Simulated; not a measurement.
# W²⁺ in [Xe] 4f14 5d4: an all-electron calculation

Wanted: eigenvalues, radial structure and energy terms of the tungsten ion W2+.

Method: scalar-relativistic Kohn-Sham, LDA (Slater exchange, Perdew-Wang correlation), spin-polarised, spherical densities, point nucleus; open shells are filled with parallel spins first. Code: a radial shooting solver on a logarithmic mesh, Libxc functionals.

## 1. The atom as given

```
element       : tungsten (Z = 74)
charge        : +2
electrons     : 72
configuration : [Xe] 4f14 5d4
```

Outer shells as boxes (Hund's rule):

W²⁺
```
[Xe] core
4f [↑↓][↑↓][↑↓][↑↓][↑↓][↑↓][↑↓]
5d [↑ ][↑ ][↑ ][↑ ][  ]
```

In the logs a row gives level, spin channel, occupation and eigenvalue; Etot, Ekin, Encl (electron-nucleus), Eh (Hartree) and Exc are energies, all in hartree; err is the last residual, it the number of iterations.

## 2. Self-consistent calculation

The run's settings:

```text
Z 74
configuration [Xe] 4f14 5d4
relativity scalar-relativistic
functional lda,pw
spin polarised
nucleus point
c 137.035999084
```

Log:

```text
1s      1   1.0000       -2552.45364476
2s      1   1.0000        -441.07933500
2p      1   3.0000        -385.95138111
3s      1   1.0000        -102.01733498
3p      1   3.0000         -85.69545200
3d      1   5.0000         -66.89396870
4s      1   1.0000         -21.49010070
4p      1   3.0000         -16.13409852
4d      1   5.0000          -9.34678841
4f      1   7.0000          -1.82432377
5s      1   1.0000          -3.52885892
5p      1   3.0000          -2.21658987
5d      1   4.0000          -0.77626131
1s      2   1.0000       -2552.45374241
2s      2   1.0000        -441.07296190
2p      2   3.0000        -385.94611112
3s      2   1.0000        -102.01475870
3p      2   3.0000         -85.69268620
3d      2   5.0000         -66.88955176
4s      2   1.0000         -21.48412538
4p      2   3.0000         -16.12806972
4d      2   5.0000          -9.33930900
4f      2   7.0000          -1.80915384
5s      2   1.0000          -3.47097686
5p      2   3.0000          -2.14173911
5d      2   0.0000          -0.68320314
Etot -16132.263007827287
Ekin 17774.37217960867
Encl -39856.72611720607
Eh 6263.064966938075
Exc -312.9740371679626
err 4.456279879889451e-09
it 16
```

## 3. Radial structure

Radial moments (bohr):

| level | occupation | energy (eV) | <r> | outermost maximum (interpolated) | 90 % within | nodes |
| --- | --- | --- | --- | --- | --- | --- |
| 1s down | 1 | -69456 | 0.01835 | 0.0115 | 0.0334 | 0 |
| 1s up | 1 | -69456 | 0.01835 | 0.0115 | 0.0334 | 0 |
| 2s up | 1 | -12002.4 | 0.07761 | 0.0657 | 0.120 | 1 |
| 2s down | 1 | -12002.2 | 0.07761 | 0.0657 | 0.120 | 1 |
| 2p up | 3 | -10502.3 | 0.06946 | 0.0539 | 0.113 | 0 |
| 2p down | 3 | -10502.1 | 0.06946 | 0.0539 | 0.113 | 0 |
| 3s up | 1 | -2776.0 | 0.2012 | 0.185 | 0.295 | 2 |
| 3s down | 1 | -2776.0 | 0.2012 | 0.185 | 0.295 | 2 |
| 3p up | 3 | -2331.9 | 0.2014 | 0.184 | 0.301 | 1 |
| 3p down | 3 | -2331.8 | 0.2014 | 0.184 | 0.301 | 1 |
| 3d up | 5 | -1820.3 | 0.1824 | 0.149 | 0.283 | 0 |
| 3d down | 5 | -1820.2 | 0.1824 | 0.149 | 0.283 | 0 |
| 4s up | 1 | -584.78 | 0.4498 | 0.421 | 0.646 | 3 |
| 4s down | 1 | -584.61 | 0.4498 | 0.421 | 0.646 | 3 |
| 4p up | 3 | -439.03 | 0.4783 | 0.441 | 0.695 | 2 |
| 4p down | 3 | -438.87 | 0.4783 | 0.441 | 0.695 | 2 |
| 4d up | 5 | -254.34 | 0.5117 | 0.452 | 0.767 | 1 |
| 4d down | 5 | -254.14 | 0.5115 | 0.452 | 0.767 | 1 |
| 5s up | 1 | -96.025 | 1.069 | 0.963 | 1.54 | 4 |
| 5s down | 1 | -94.450 | 1.063 | 0.960 | 1.53 | 4 |
| 5p up | 3 | -60.316 | 1.251 | 1.09 | 1.83 | 3 |
| 5p down | 3 | -58.280 | 1.241 | 1.09 | 1.81 | 3 |
| 4f up | 7 | -49.642 | 0.6098 | 0.428 | 1.01 | 0 |
| 4f down | 7 | -49.230 | 0.6053 | 0.428 | 1.00 | 0 |
| 5d up | 4 | -21.123 | 1.865 | 1.48 | 2.87 | 2 |
| 5d down | 0 | -18.591 | 1.890 | 1.47 | 2.95 | 2 |

Radial density 4πr²ρ:

| r (bohr) | 4πr²ρ (e/bohr) |
| --- | --- |
| 0.000784 | 5.289 |
| 0.00122 | 10.39 |
| 0.00188 | 19.49 |
| 0.00291 | 34.99 |
| 0.00449 | 57.23 |
| 0.00697 | 83.13 |
| 0.0108 | 100.1 |
| 0.0167 | 96.80 |
| 0.0259 | 90.34 |
| 0.0398 | 116.5 |
| 0.0619 | 134.6 |
| 0.0953 | 105.8 |
| 0.148 | 123.4 |
| 0.230 | 84.10 |
| 0.354 | 70.43 |
| 0.550 | 58.19 |
| 0.846 | 22.15 |
| 1.31 | 11.13 |
| 2.02 | 3.115 |
| 3.14 | 0.4642 |
| 4.88 | 0.02002 |

Radial Coulomb (F) and exchange (G) integrals, eV:

| integral | shells | value |
| --- | --- | --- |
| F0 | 5d, 5d | 13.211 |
| F2 | 5d, 5d | 6.811 |
| F4 | 5d, 5d | 4.469 |
| F0 | 5d, 4f | 17.170 |
| F2 | 5d, 4f | 3.823 |
| F4 | 5d, 4f | 1.774 |
| G1 | 5d, 4f | 1.479 |
| G3 | 5d, 4f | 1.270 |
| G5 | 5d, 4f | 0.985 |
| F0 | 5d, 5p | 15.435 |

X-ray form factor f at sin θ/λ (1/Å): 0.05: 71.25, 0.15: 66.15, 0.25: 59.07, 0.4: 49.10, 0.6: 38.88, 1: 25.58, 1.5: 17.45.

## 4. Summary of results

```
                        quantity                   value
                    total energy     -16132.2630 hartree
exchange-correlation share of it                  1.94 %
                            −T/E                  1.1018
          highest occupied level       5d up, -21.123 eV
    most extended occupied level  5d up, <r> = 1.87 bohr
 radius at density 0.001 e/bohr³               3.71 bohr
    maxima of the radial density                       4
         ionisation energy, NIST     26.0 (semi-emp.) eV
```

What this shows: The radial density shows 4 maxima for 5 occupied principal shells; where shells overlap, one shows as a shoulder or not at all. −T/E is 1.102: with relativity the kinetic term as defined here no longer equals −E. Minus the highest eigenvalue, 21.123 eV, is 81 % of the tabulated ionisation energy (26.0 eV); the potential of a semilocal functional falls off too fast, so its top eigenvalue is too shallow. Open shells are spherical and high-spin; term and fine-structure splittings are not resolved. Spin-orbit splitting is averaged out at the scalar-relativistic level.

Time and hardware: the run behind this took 0.25 s of wall time on one thread (processor not recorded).
